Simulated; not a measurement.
# Ir2Pb2O7: a point defect seen from the nuclei (Ge on a Pb site), part 2 of 3

How do the nuclei near a point defect see it? The defect is Ge on a Pb site in Ir2Pb2O7 (cell charge 0), first unrelaxed. Planned: a single point, then a relaxation, then a check of dispersion with ecutrho_ratio.

DFT, PBE, plane-wave PAW, default files, scalar-relativistic, as far as a step names no other. The steps go on from the part before.

## (3) Ions relaxed

input.yaml reads:

```yaml
crystal:
  lattice:
    - [0.0, 5.14856894, 5.14856894]
    - [5.14856894, 0.0, 5.14856894]
    - [5.14856894, 5.14856894, 0.0]
  atoms:
    - { symbol: Ir, position: [0.125, 0.625, 0.625] }
    - { symbol: Ir, position: [0.625, 0.125, 0.625] }
    - { symbol: Ir, position: [0.625, 0.625, 0.125] }
    - { symbol: Ir, position: [0.625, 0.625, 0.625] }
    - { symbol: Ge, position: [0.625, 0.125, 0.125] }
    - { symbol: Pb, position: [0.125, 0.625, 0.125] }
    - { symbol: Pb, position: [0.125, 0.125, 0.625] }
    - { symbol: Pb, position: [0.125, 0.125, 0.125] }
    - { symbol: O, position: [0.70536702, 0.70536702, 0.29463298] }
    - { symbol: O, position: [0.29463298, 0.29463298, 0.70536702] }
    - { symbol: O, position: [0.70536702, 0.29463298, 0.70536702] }
    - { symbol: O, position: [0.29463298, 0.70536702, 0.29463298] }
    - { symbol: O, position: [0.29463298, 0.70536702, 0.70536702] }
    - { symbol: O, position: [0.70536702, 0.29463298, 0.29463298] }
    - { symbol: O, position: [0.54463298, 0.54463298, 0.95536702] }
    - { symbol: O, position: [0.95536702, 0.95536702, 0.54463298] }
    - { symbol: O, position: [0.54463298, 0.95536702, 0.54463298] }
    - { symbol: O, position: [0.95536702, 0.54463298, 0.95536702] }
    - { symbol: O, position: [0.95536702, 0.54463298, 0.54463298] }
    - { symbol: O, position: [0.54463298, 0.95536702, 0.95536702] }
    - { symbol: O, position: [0.25, 0.25, 0.25] }
    - { symbol: O, position: [0.0, 0.0, 0.0] }
kpoints:
  mp_grid: { grid: [3, 3, 3] }
scf:
  occupations: { method: fermi_dirac, width: 0.01 }
hamiltonian:
  xc: pbe
  pseudopotentials: { kind: paw }
output:
  forces: true
  stress: true
  populations: true
  efg:
    quadrupole_moments_barn: { Ir: 0.751, Ge: -0.196, O: -0.02558 }
    contact_densities: true
relax:
  f_tol: 0.03
  max_steps: 40
```

The run is started by

```sh
> dft run input.yaml --threads 1 --pin off --max-ram 2560MiB --backend cpu --events-out ev --progress --plain --runs-dir out
```

Standard output:

```text
Warning: output.stress: scf.convergence.dr2_threshold = 1e-7 eV (the SCF's general default) is looser than the 2.2e-9 eV advised for a printed stress (1e-10 eV for each atom of the cell: 22). What an SCF threshold leaves in a stress goes as its square root, and in the free energy as the threshold itself, and one threshold admits the most on a small cell: of the crystals measured, under no hybrid functional and no lock of the moments, on runs that ended without the residual-converged pass, on stresses that held no estimate of that error, the worst erred by over 100 MPa in a component at 1e-7 eV an atom and by under 5 at 1e-10. Every solve of this run answers to scf.convergence.dr2_threshold, and the tensor of one is reported: a single SCF on the reported geometry and on this run's grids (its basis.xc_grid and basis.ecutrho_ratio typed), with scf.convergence.dr2_threshold at 2.2e-9 eV or tighter, prints it and tightens no other solve. Else set scf.convergence.dr2_threshold to 2.2e-9 eV or tighter. The threshold is an SCF's pass mark: one that does not reach it within its budget of iterations ends unconverged, or closes short of it on a stop that the run arms, and scf.convergence.dr2_threshold's page says what that costs each kind of run
Warning: RAYON_NUM_THREADS=1 ignored (pool sized by the plan → 1); use --threads N
Ir, Pb: output.efg is read without spin–orbit coupling, which moves field gradients at and beside such atoms by some per cent and up to a factor of two; PAW files take it under magnetization.noncollinear and magnetization.spin_orbit
[... 11 set-up lines as earlier in the session ...]
Crystal: 22 atoms, lattice volume = 272.954 Å³
Basis set: ecut = 420 eV, 5329 PW (Γ), exchange–correlation on 100×100×100 points (8 copies of the dense FFT grid, shifted against one another)
Bands: 126, of which v1, the nominal top of the filled ones, is band 104 counted from 1 (103 counted from 0)
[... 2 set-up lines as earlier in the session ...]
k-points: 6 of 27
[... 12 set-up lines as earlier in the session ...]
SCF iter   1: F=—  HF=-95685.800559 eV  |F-HF|=—  |Δ(HF+E_count)|=         —  Δρ=1.39e-2  dr2=3.83e-1  ethr=1.77e-3  ⟨swp⟩=6.2  Hψ=2877  notcnv=0  defer=1
preconditioner: auto → Resta (q_TF=auto, 2.607 Å⁻¹)  ε∞=5.8  [insulator: Δε(μ)=0.359 eV  Ē_g=13.664 eV  σ=0.010 eV  W_gap=1.00  n_scr=64 (ndim 8)  ℏωp=29.8 eV  f_vac=0.045  D(μ)=0.00/eV (n_scr^D=0)  ε∞_Penn≈5.8]
SCF iter   2: F=—  HF=-95685.747869 eV  |F-HF|=—  |Δ(HF+E_count)|=   5.27e-2  Δρ=7.94e-3  dr2=1.16e-1  ethr=1.84e-4  ⟨swp⟩=2.8  Hψ=1152  notcnv=0  defer=100
SCF iter   3: F=—  HF=-95685.735455 eV  |F-HF|=—  |Δ(HF+E_count)|=   1.24e-2  Δρ=4.06e-3  dr2=3.87e-2  ethr=5.59e-5  ⟨swp⟩=2.5  Hψ=994  notcnv=0  defer=100
SCF iter   4: F=—  HF=-95685.734088 eV  |F-HF|=—  |Δ(HF+E_count)|=   1.37e-3  Δρ=2.79e-3  dr2=2.42e-2  ethr=1.86e-5  ⟨swp⟩=2.5  Hψ=984  notcnv=0  defer=100
SCF iter   5: F=—  HF=-95685.730846 eV  |F-HF|=—  |Δ(HF+E_count)|=   3.24e-3  Δρ=6.12e-4  dr2=9.72e-4  ethr=1.16e-5  ⟨swp⟩=2.0  Hψ=991  notcnv=0  defer=100
SCF iter   6: F=—  HF=-95685.730485 eV  |F-HF|=—  |Δ(HF+E_count)|=   3.61e-4  Δρ=4.06e-4  dr2=7.41e-4  ethr=4.67e-7  ⟨swp⟩=2.0  Hψ=1164  notcnv=0  defer=100
SCF iter   7: F=—  HF=-95685.730414 eV  |F-HF|=—  |Δ(HF+E_count)|=   7.10e-5  Δρ=8.94e-5  dr2=2.75e-5  ethr=3.56e-7  ⟨swp⟩=2.0  Hψ=866  notcnv=0  defer=100
SCF iter   8: F=-95685.730417 eV  HF=-95685.730418 eV  |F-HF|=1.15e-6  |Δ(HF+E_count)|=   4.80e-6  Δρ=3.70e-5  dr2=4.87e-6  ethr=1.08e-8  ⟨swp⟩=4.2  Hψ=2322  notcnv=0
SCF 1 converged in 8 iterations: F = -95685.730417 eV  dr2 = 4.87e-6
relax step   1: F+E_penalty+E_count = -95685.73041715 eV  Δ(F+E_penalty+E_count) = +0.000e0 eV  max|allowed force component| = 9.236e-1 eV/Å  Δτ_max = 0.0000 Å  (8 SCF iters, dr2 threshold 2.25e-5 eV, accepted)
Initial density: handed on by an earlier stage of this run
Initial wavefunctions: those handed on with the density
iter 1 solved again at ethr=4.49e-5 eV; its pass at ethr=3.10e-3 eV (dr2=9.34e-2 eV) is discarded
SCF iter   1: F=—  HF=-95686.139429 eV  |F-HF|=—  |Δ(HF+E_count)|=         —  Δρ=7.28e-3  dr2=9.37e-2  ethr=4.49e-5  ⟨swp⟩=2.3  Hψ=2712  notcnv=0  defer=89
preconditioner: auto → Resta (q_TF=auto, 2.607 Å⁻¹)  ε∞=5.7  [insulator: Δε(μ)=0.313 eV  Ē_g=13.701 eV  σ=0.010 eV  W_gap=1.00  n_scr=64 (ndim 8)  ℏωp=29.8 eV  f_vac=0.045  D(μ)=0.00/eV (n_scr^D=0)  ε∞_Penn≈5.7]
SCF iter   2: F=—  HF=-95686.129415 eV  |F-HF|=—  |Δ(HF+E_count)|=   1.00e-2  Δρ=4.53e-3  dr2=5.99e-2  ethr=4.49e-5  ⟨swp⟩=2.0  Hψ=998  notcnv=0  defer=89
SCF iter   3: F=—  HF=-95686.127281 eV  |F-HF|=—  |Δ(HF+E_count)|=   2.13e-3  Δρ=3.41e-3  dr2=6.08e-2  ethr=2.88e-5  ⟨swp⟩=2.0  Hψ=972  notcnv=0  defer=91
SCF iter   4: F=—  HF=-95686.121735 eV  |F-HF|=—  |Δ(HF+E_count)|=   5.55e-3  Δρ=6.65e-4  dr2=1.44e-3  ethr=2.88e-5  ⟨swp⟩=2.0  Hψ=903  notcnv=0  defer=91
SCF iter   5: F=—  HF=-95686.121308 eV  |F-HF|=—  |Δ(HF+E_count)|=   4.27e-4  Δρ=4.37e-4  dr2=5.76e-4  ethr=6.91e-7  ⟨swp⟩=2.0  Hψ=1095  notcnv=0  defer=91
SCF iter   6: F=—  HF=-95686.121302 eV  |F-HF|=—  |Δ(HF+E_count)|=   6.07e-6  Δρ=1.79e-4  dr2=8.21e-5  ethr=2.77e-7  ⟨swp⟩=2.0  Hψ=1046  notcnv=0  defer=91
SCF iter   7: F=-95686.121317 eV  HF=-95686.121311 eV  |F-HF|=6.42e-6  |Δ(HF+E_count)|=   9.53e-6  Δρ=6.97e-5  dr2=1.28e-5  ethr=2.56e-8  ⟨swp⟩=4.5  Hψ=2283  notcnv=0
SCF 2 converged in 7 iterations: F = -95686.121317 eV  dr2 = 1.28e-5
relax step   2: F+E_penalty+E_count = -95686.12131749 eV  Δ(F+E_penalty+E_count) = -3.909e-1 eV  max|allowed force component| = 7.159e-1 eV/Å  Δτ_max = 0.1294 Å  (7 SCF iters, dr2 threshold 5.33e-5 eV, accepted)
SCF iter   1: F=—  HF=-95686.545898 eV  |F-HF|=—  |Δ(HF+E_count)|=         —  Δρ=1.24e-2  dr2=1.82e-1  ethr=9.66e-4  ⟨swp⟩=6.0  Hψ=2024  notcnv=0  defer=57
preconditioner: auto → Resta (q_TF=auto, 2.607 Å⁻¹)  ε∞=5.7  [insulator: Δε(μ)=0.303 eV  Ē_g=13.698 eV  σ=0.010 eV  W_gap=1.00  n_scr=64 (ndim 8)  ℏωp=29.8 eV  f_vac=0.044  D(μ)=0.00/eV (n_scr^D=0)  ε∞_Penn≈5.7]
SCF iter   2: F=—  HF=-95686.510621 eV  |F-HF|=—  |Δ(HF+E_count)|=   3.53e-2  Δρ=6.29e-3  dr2=5.17e-2  ethr=8.75e-5  ⟨swp⟩=2.3  Hψ=1037  notcnv=0  defer=83
SCF iter   3: F=—  HF=-95686.503537 eV  |F-HF|=—  |Δ(HF+E_count)|=   7.08e-3  Δρ=2.80e-3  dr2=2.49e-2  ethr=2.49e-5  ⟨swp⟩=2.3  Hψ=1253  notcnv=0  defer=84
SCF iter   4: F=—  HF=-95686.499928 eV  |F-HF|=—  |Δ(HF+E_count)|=   3.61e-3  Δρ=1.20e-3  dr2=7.49e-3  ethr=1.20e-5  ⟨swp⟩=2.0  Hψ=1230  notcnv=0  defer=84
SCF iter   5: F=—  HF=-95686.499600 eV  |F-HF|=—  |Δ(HF+E_count)|=   3.28e-4  Δρ=6.85e-4  dr2=2.23e-3  ethr=3.60e-6  ⟨swp⟩=2.0  Hψ=921  notcnv=0  defer=84
SCF iter   6: F=—  HF=-95686.499493 eV  |F-HF|=—  |Δ(HF+E_count)|=   1.08e-4  Δρ=2.37e-4  dr2=2.01e-4  ethr=1.07e-6  ⟨swp⟩=1.7  Hψ=779  notcnv=0  defer=84
SCF iter   7: F=-95686.499515 eV  HF=-95686.499514 eV  |F-HF|=1.80e-6  |Δ(HF+E_count)|=   2.11e-5  Δρ=9.21e-5  dr2=3.16e-5  ethr=1.54e-8  ⟨swp⟩=3.2  Hψ=2741  notcnv=0
SCF 3 converged in 7 iterations: F = -95686.499515 eV  dr2 = 3.16e-5
relax step   3: F+E_penalty+E_count = -95686.49951545 eV  Δ(F+E_penalty+E_count) = -3.782e-1 eV  max|allowed force component| = 2.739e-1 eV/Å  Δτ_max = 0.1952 Å  (7 SCF iters, dr2 threshold 3.20e-5 eV, accepted)
[... 10 lines left out ...]
relax step   4: F+E_penalty+E_count = -95686.48316032 eV  Δ(F+E_penalty+E_count) = +1.636e-2 eV  max|allowed force component| = 5.453e-1 eV/Å  Δτ_max = 0.1401 Å  (8 SCF iters, dr2 threshold 1.10e-5 eV, rejected (line search))
[... 12 lines left out ...]
relax step   5: F+E_penalty+E_count = -95686.56027481 eV  Δ(F+E_penalty+E_count) = -6.076e-2 eV  max|allowed force component| = 9.015e-2 eV/Å  Δτ_max = 0.0539 Å  (10 SCF iters, accepted)
SCF iter   1: F=—  HF=-95686.563638 eV  |F-HF|=—  |Δ(HF+E_count)|=         —  Δρ=1.33e-3  dr2=2.52e-3  ethr=7.08e-6  ⟨swp⟩=4.2  Hψ=1579  notcnv=0  defer=84
preconditioner: auto → Resta (q_TF=auto, 2.607 Å⁻¹)  ε∞=5.7  [insulator: Δε(μ)=0.211 eV  Ē_g=13.703 eV  σ=0.010 eV  W_gap=1.00  n_scr=64 (ndim 8)  ℏωp=29.8 eV  f_vac=0.043  D(μ)=0.00/eV (n_scr^D=0)  ε∞_Penn≈5.7]
SCF iter   2: F=—  HF=-95686.563451 eV  |F-HF|=—  |Δ(HF+E_count)|=   1.87e-4  Δρ=8.11e-4  dr2=2.50e-3  ethr=1.21e-6  ⟨swp⟩=2.0  Hψ=1049  notcnv=0  defer=84
SCF iter   3: F=—  HF=-95686.563413 eV  |F-HF|=—  |Δ(HF+E_count)|=   3.81e-5  Δρ=6.86e-4  dr2=2.04e-3  ethr=1.20e-6  ⟨swp⟩=2.0  Hψ=923  notcnv=0  defer=84
SCF iter   4: F=—  HF=-95686.563259 eV  |F-HF|=—  |Δ(HF+E_count)|=   1.53e-4  Δρ=1.29e-4  dr2=4.26e-5  ethr=9.82e-7  ⟨swp⟩=1.5  Hψ=725  notcnv=0  defer=84
SCF iter   5: F=—  HF=-95686.562875 eV  |F-HF|=—  |Δ(HF+E_count)|=   3.84e-4  Δρ=6.23e-5  dr2=6.25e-6  ethr=2.05e-8  ⟨swp⟩=2.0  Hψ=1107  notcnv=0  defer=84
SCF iter   6: F=—  HF=-95686.562875 eV  |F-HF|=—  |Δ(HF+E_count)|=   1.04e-7  Δρ=2.20e-5  dr2=8.47e-7  ethr=3.01e-9  ⟨swp⟩=2.0  Hψ=1173  notcnv=0  defer=84
SCF iter   7: F=—  HF=-95686.562876 eV  |F-HF|=—  |Δ(HF+E_count)|=   2.36e-7  Δρ=1.04e-5  dr2=3.46e-7  ethr=4.07e-10  ⟨swp⟩=2.0  Hψ=1197  notcnv=0  defer=84
SCF iter   8: F=-95686.562876 eV  HF=-95686.562876 eV  |F-HF|=9.01e-9  |Δ(HF+E_count)|=   9.40e-9  Δρ=4.42e-6  dr2=4.09e-8  ethr=4.81e-11  ⟨swp⟩=3.0  Hψ=2588  notcnv=0
SCF 6 converged in 8 iterations: F = -95686.562876 eV  dr2 = 4.09e-8
relax step   6: F+E_penalty+E_count = -95686.56287559 eV  Δ(F+E_penalty+E_count) = -2.601e-3 eV  max|allowed force component| = 5.978e-3 eV/Å  Δτ_max = 0.0160 Å  (8 SCF iters, accepted)
NSCF: frozen V_eff on 6 k-points
the band table was solved once a step of the walk had ended and its energy, with any forces and stress, was formed, with the checks that follow a solve (3201 applications of the Hamiltonian). They found nothing against the state; the energy, forces and stress were not computed again (output.eigenvalues in the input reference)
SCF converged after 8 iterations
Free energy (F): -95686.562876 eV
Harris-Foulkes:  -95686.562876 eV  (|F-HF|=9.01e-9)
Internal energy: -95686.562873 eV  (E = F + TS)
E sigma→0 (E₀):  -95686.562874 eV
Entropy (-TS):   -0.000003 eV (-0.000 meV/atom)
Fermi energy:    11.933315 eV
--- Per-component energies (eV) ---
  E_band       = -1176.883976
  E_kinetic    = 5892.344954
  E_local      = -16576.647258  (includes V_loc(G=0)·N_el)
  E_nonlocal   = 2438.078443
  E_hartree    = 6384.723518
  E_xc         = -2827.872044
  E_vxc        = -2961.134164  (∫ρ·V_xc dr)
  E_paw        = -72340.041338  (= ΣΔE_a)
  E_vpaw       = -2739.011611  (= ΣTr[D̂ρ^β])
  E_aug_tail   = 0.034465  (compensation charges beyond the density's cutoff)
  E_ewald      = -18657.183613
  E_smearing   = -0.000003  (= −TS)
  E_closure    = -0.000000  (closes the sum)
  Σ components = -95686.562876   (vs F -95686.562876, Δ=0.00e0)
--- Forces (eV/Å), atoms counted from 1 ---
  atom   1  Ir     0.00000000     0.00000000     0.00000000
  atom   2  Ir     0.00000000     0.00000000     0.00000000
  atom   3  Ir     0.00000000     0.00000000     0.00000000
  atom   4  Ir     0.00000000    -0.00000000    -0.00000000
  atom   5  Ge     0.00000000     0.00000000     0.00000000
  atom   6  Pb     0.00000000     0.00000000     0.00000000
  atom   7  Pb     0.00000000    -0.00000000     0.00000000
  atom   8  Pb     0.00000000    -0.00000000     0.00000000
  atom   9  O     -0.00041318     0.00041318    -0.00390565
  atom  10  O      0.00123243    -0.00123243     0.00597818
  atom  11  O     -0.00041318    -0.00390565     0.00041318
  atom  12  O      0.00123243     0.00597818    -0.00123243
  atom  13  O     -0.00597818    -0.00123243    -0.00123243
  atom  14  O      0.00390565     0.00041318     0.00041318
  atom  15  O      0.00041318    -0.00041318     0.00390565
  atom  16  O     -0.00123243     0.00123243    -0.00597818
  atom  17  O      0.00041318     0.00390565    -0.00041318
  atom  18  O     -0.00123243    -0.00597818     0.00123243
  atom  19  O      0.00597818     0.00123243     0.00123243
  atom  20  O     -0.00390565    -0.00041318    -0.00041318
  atom  21  O      0.00081456    -0.00081456    -0.00081456
  atom  22  O     -0.00081456     0.00081456     0.00081456
  max |Σ_I F_I| component: 4.02e-17 eV/Å
--- Stress (GPa, compression-positive) ---
       -0.726058       0.497939       0.497939
        0.497939      -0.726058      -0.497939
        0.497939      -0.497939      -0.726058
  P = ⅓ Tr σ = -0.7261 GPa (-7.261 kbar)
--- PAW observables at the nuclei: V_zz in 10²¹ V/m², potentials from the cell's mean, atoms counted from 1 ---
  atom   1  Ir V_zz =    -4.055877   η = 0.0000   by run symmetry: allowed   C_q = -73.6511 MHz
            electrostatic potential = -15781.027101 V   contact ρ = 11166007.475096 e/Å³
  atom   2  Ir V_zz =   +10.246796   η = 0.7209   by run symmetry: allowed   C_q = +186.0726 MHz
            electrostatic potential = -15781.085425 V   contact ρ = 11166030.236705 e/Å³
  atom   3  Ir V_zz =   +10.246796   η = 0.7209   by run symmetry: allowed   C_q = +186.0726 MHz
            electrostatic potential = -15781.085425 V   contact ρ = 11166030.236705 e/Å³
  atom   4  Ir V_zz =   +10.246796   η = 0.7209   by run symmetry: allowed   C_q = +186.0726 MHz
            electrostatic potential = -15781.085425 V   contact ρ = 11166030.236705 e/Å³
  atom   5  Ge V_zz =   -20.391248   η = 0.0000   by run symmetry: allowed   C_q = +96.6394 MHz
            electrostatic potential = -4325.810501 V   contact ρ = 210248.301450 e/Å³
  atom   6  Pb V_zz =    +7.096246   η = 0.9138   by run symmetry: allowed
            electrostatic potential = -17482.182242 V   contact ρ = 16532504.696466 e/Å³
  atom   7  Pb V_zz =    +7.096246   η = 0.9138   by run symmetry: allowed
            electrostatic potential = -17482.182242 V   contact ρ = 16532504.696466 e/Å³
  atom   8  Pb V_zz =    +7.096246   η = 0.9138   by run symmetry: allowed
            electrostatic potential = -17482.182242 V   contact ρ = 16532504.696466 e/Å³
  atom   9  O  V_zz =    +6.097388   η = 0.5414   by run symmetry: allowed   C_q = -3.7714 MHz
            electrostatic potential = -628.336967 V   contact ρ = 2159.018249 e/Å³
  atom  10  O  V_zz =    +6.408179   η = 0.9582   by run symmetry: allowed   C_q = -3.9636 MHz
            electrostatic potential = -628.095516 V   contact ρ = 2158.687375 e/Å³
  atom  11  O  V_zz =    +6.097388   η = 0.5414   by run symmetry: allowed   C_q = -3.7714 MHz
            electrostatic potential = -628.336967 V   contact ρ = 2159.018249 e/Å³
  atom  12  O  V_zz =    +6.408179   η = 0.9582   by run symmetry: allowed   C_q = -3.9636 MHz
            electrostatic potential = -628.095516 V   contact ρ = 2158.687375 e/Å³
  atom  13  O  V_zz =    +6.408179   η = 0.9582   by run symmetry: allowed   C_q = -3.9636 MHz
            electrostatic potential = -628.095516 V   contact ρ = 2158.687375 e/Å³
  atom  14  O  V_zz =    +6.097388   η = 0.5414   by run symmetry: allowed   C_q = -3.7714 MHz
            electrostatic potential = -628.336967 V   contact ρ = 2159.018249 e/Å³
  atom  15  O  V_zz =    +6.097388   η = 0.5414   by run symmetry: allowed   C_q = -3.7714 MHz
            electrostatic potential = -628.336967 V   contact ρ = 2159.018249 e/Å³
  atom  16  O  V_zz =    +6.408179   η = 0.9582   by run symmetry: allowed   C_q = -3.9636 MHz
            electrostatic potential = -628.095516 V   contact ρ = 2158.687375 e/Å³
  atom  17  O  V_zz =    +6.097388   η = 0.5414   by run symmetry: allowed   C_q = -3.7714 MHz
            electrostatic potential = -628.336967 V   contact ρ = 2159.018249 e/Å³
  atom  18  O  V_zz =    +6.408179   η = 0.9582   by run symmetry: allowed   C_q = -3.9636 MHz
            electrostatic potential = -628.095516 V   contact ρ = 2158.687375 e/Å³
  atom  19  O  V_zz =    +6.408179   η = 0.9582   by run symmetry: allowed   C_q = -3.9636 MHz
            electrostatic potential = -628.095516 V   contact ρ = 2158.687375 e/Å³
  atom  20  O  V_zz =    +6.097388   η = 0.5414   by run symmetry: allowed   C_q = -3.7714 MHz
            electrostatic potential = -628.336967 V   contact ρ = 2159.018249 e/Å³
  atom  21  O  V_zz =    +9.171513   η = 0.0000   by run symmetry: allowed   C_q = -5.6728 MHz
            electrostatic potential = -628.894780 V   contact ρ = 2160.331732 e/Å³
  atom  22  O  V_zz =    +9.171513   η = 0.0000   by run symmetry: allowed   C_q = -5.6728 MHz
            electrostatic potential = -628.894780 V   contact ρ = 2160.331732 e/Å³
--- Band table (eV; the first three rows and the last of 6) ---
[... 4 lines left out ...]
--- Relaxed structure (6 steps of the walk, 5 accepted, 0 SCFs on fresh bases) ---
  F+E_penalty+E_count = -95686.56287559 eV   max|allowed force component| = 5.978e-3 eV/Å
  atoms:
    - { symbol: Ir, position: [0.125, 0.625, 0.625] }
    - { symbol: Ir, position: [0.625, 0.125, 0.625] }
    - { symbol: Ir, position: [0.625, 0.625, 0.125] }
    - { symbol: Ir, position: [0.625, 0.625, 0.625] }
    - { symbol: Ge, position: [0.625, 0.125, 0.125] }
    - { symbol: Pb, position: [0.125, 0.625, 0.125] }
    - { symbol: Pb, position: [0.125, 0.125, 0.625] }
    - { symbol: Pb, position: [0.125, 0.125, 0.125] }
    - { symbol: O, position: [0.6926251347606407, 0.7175518132549465, 0.2949115259922064] }
    - { symbol: O, position: [0.29798278108752424, 0.2943238225326335, 0.7038466981899212] }
    - { symbol: O, position: [0.6926251347606407, 0.2949115259922064, 0.7175518132549465] }
    - { symbol: O, position: [0.29798278108752424, 0.7038466981899212, 0.29432382253263356] }
    - { symbol: O, position: [0.2979827810875242, 0.7038466981899212, 0.7038466981899213] }
    - { symbol: O, position: [0.6926251347606407, 0.2949115259922063, 0.2949115259922064] }
    - { symbol: O, position: [0.5573748652393593, 0.5324481867450535, 0.9550884740077936] }
    - { symbol: O, position: [0.9520172189124758, 0.9556761774673665, 0.5461533018100788] }
    - { symbol: O, position: [0.5573748652393593, 0.9550884740077936, 0.5324481867450535] }
    - { symbol: O, position: [0.9520172189124758, 0.5461533018100788, 0.9556761774673667] }
    - { symbol: O, position: [0.9520172189124758, 0.5461533018100788, 0.5461533018100787] }
    - { symbol: O, position: [0.5573748652393593, 0.9550884740077936, 0.9550884740077936] }
    - { symbol: O, position: [0.3163443641108145, 0.22788521196306183, 0.22788521196306183] }
    - { symbol: O, position: [-0.06634436411081437, 0.022114788036938123, 0.022114788036938123] }
--- Löwdin populations: 22 sites ---
  site symbol       q [e]
     0     Ir     15.5607
     1     Ir     15.5268
     2     Ir     15.5268
     3     Ir     15.5268
     4     Ge     12.8273
     5     Pb     12.9585
     6     Pb     12.9585
     7     Pb     12.9585
     8      O      6.6613
     9      O      6.6630
    10      O      6.6613
    11      O      6.6630
    12      O      6.6630
    13      O      6.6613
    14      O      6.6613
    15      O      6.6630
    16      O      6.6613
    17      O      6.6630
    18      O      6.6630
    19      O      6.6613
    20      O      6.7002
    21      O      6.7002
  spilling = 0.003893 (of n_electrons = 208.000000)
```

Wall time 87 s (1 thread of Arm Neoverse V2, shared host); peak memory 0.74 GiB.

Step by step:

```csv
step,energy change (eV),largest force component (eV/Å)
1,0.0000,0.924
2,-0.3909,0.716
3,-0.7691,0.274
4 (rejected),-0.7527,0.545
5,-0.8299,0.090
6,-0.8325,0.006
```

Atom 21 and its like (O) moved farthest, 0.394 Å; the mean move was 0.066 Å.

At the end: gap on the mesh 0.21 eV, largest force 0.006 eV/Å, pressure -0.7 GPa.

Beside the values of step 2 (V_zz in 10²¹ V/m²):

```csv
site,atoms,"V_zz, PBE","V_zz, PBE relaxed","η, PBE","η, PBE relaxed"
Ge,5,-4.12,-20.4,0.00,0.00
O21,"21, 22",0.24,9.17,0.00,0.00
O9,"9, 11, 14, …",5.92,6.10,0.77,0.54
Ir2,"2, 3, 4",-6.61,10.25,0.04,0.72
Pb,"6, 7, 8",-25.9,7.10,0.02,0.91
O10,"10, 12, 13, …",6.17,6.41,0.80,0.96
Ir1,1,-3.22,-4.06,0.00,0.00
```

Site by site (atoms counted from 1):

```csv
site,atoms,distance from the defect (Å),V_zz (10²¹ V/m²),η,C_Q (MHz)
Ge,5,0.00,-20.4,0.00,96.6 (⁷³Ge)
O21,"21, 22",1.83,9.17,0.00,-5.67 (¹⁷O)
O9,"9, 11, 14, 15, …",2.46,6.10,0.54,-3.77 (¹⁷O)
Ir2,"2, 3, 4",3.64,10.25,0.72,186 (¹⁹³Ir)
Pb,"6, 7, 8",3.64,7.10,0.91,–
O10,"10, 12, 13, 16, …",4.14,6.41,0.96,-3.96 (¹⁷O)
Ir1,1,5.15,-4.06,0.00,-73.7 (¹⁹³Ir)
```

Direction of the V_zz axis (Cartesian unit vector):

```csv
site,atom,x,y,z
Ir1,1,0.58,-0.58,-0.58
Ir2,2,0.63,-0.63,-0.46
Ge,5,0.58,-0.58,-0.58
O9,9,0.71,0.71,0.00
O21,21,0.58,-0.58,-0.58
```

The sizes of the gradients above 0.15 moved by 55 % in the median, over a factor of two at the site that moves most (small gradients counted from 0.15; O21, 0.24 to 9.17), with a change of sign at Ir2, Pb.

[end of part 2 of 3]
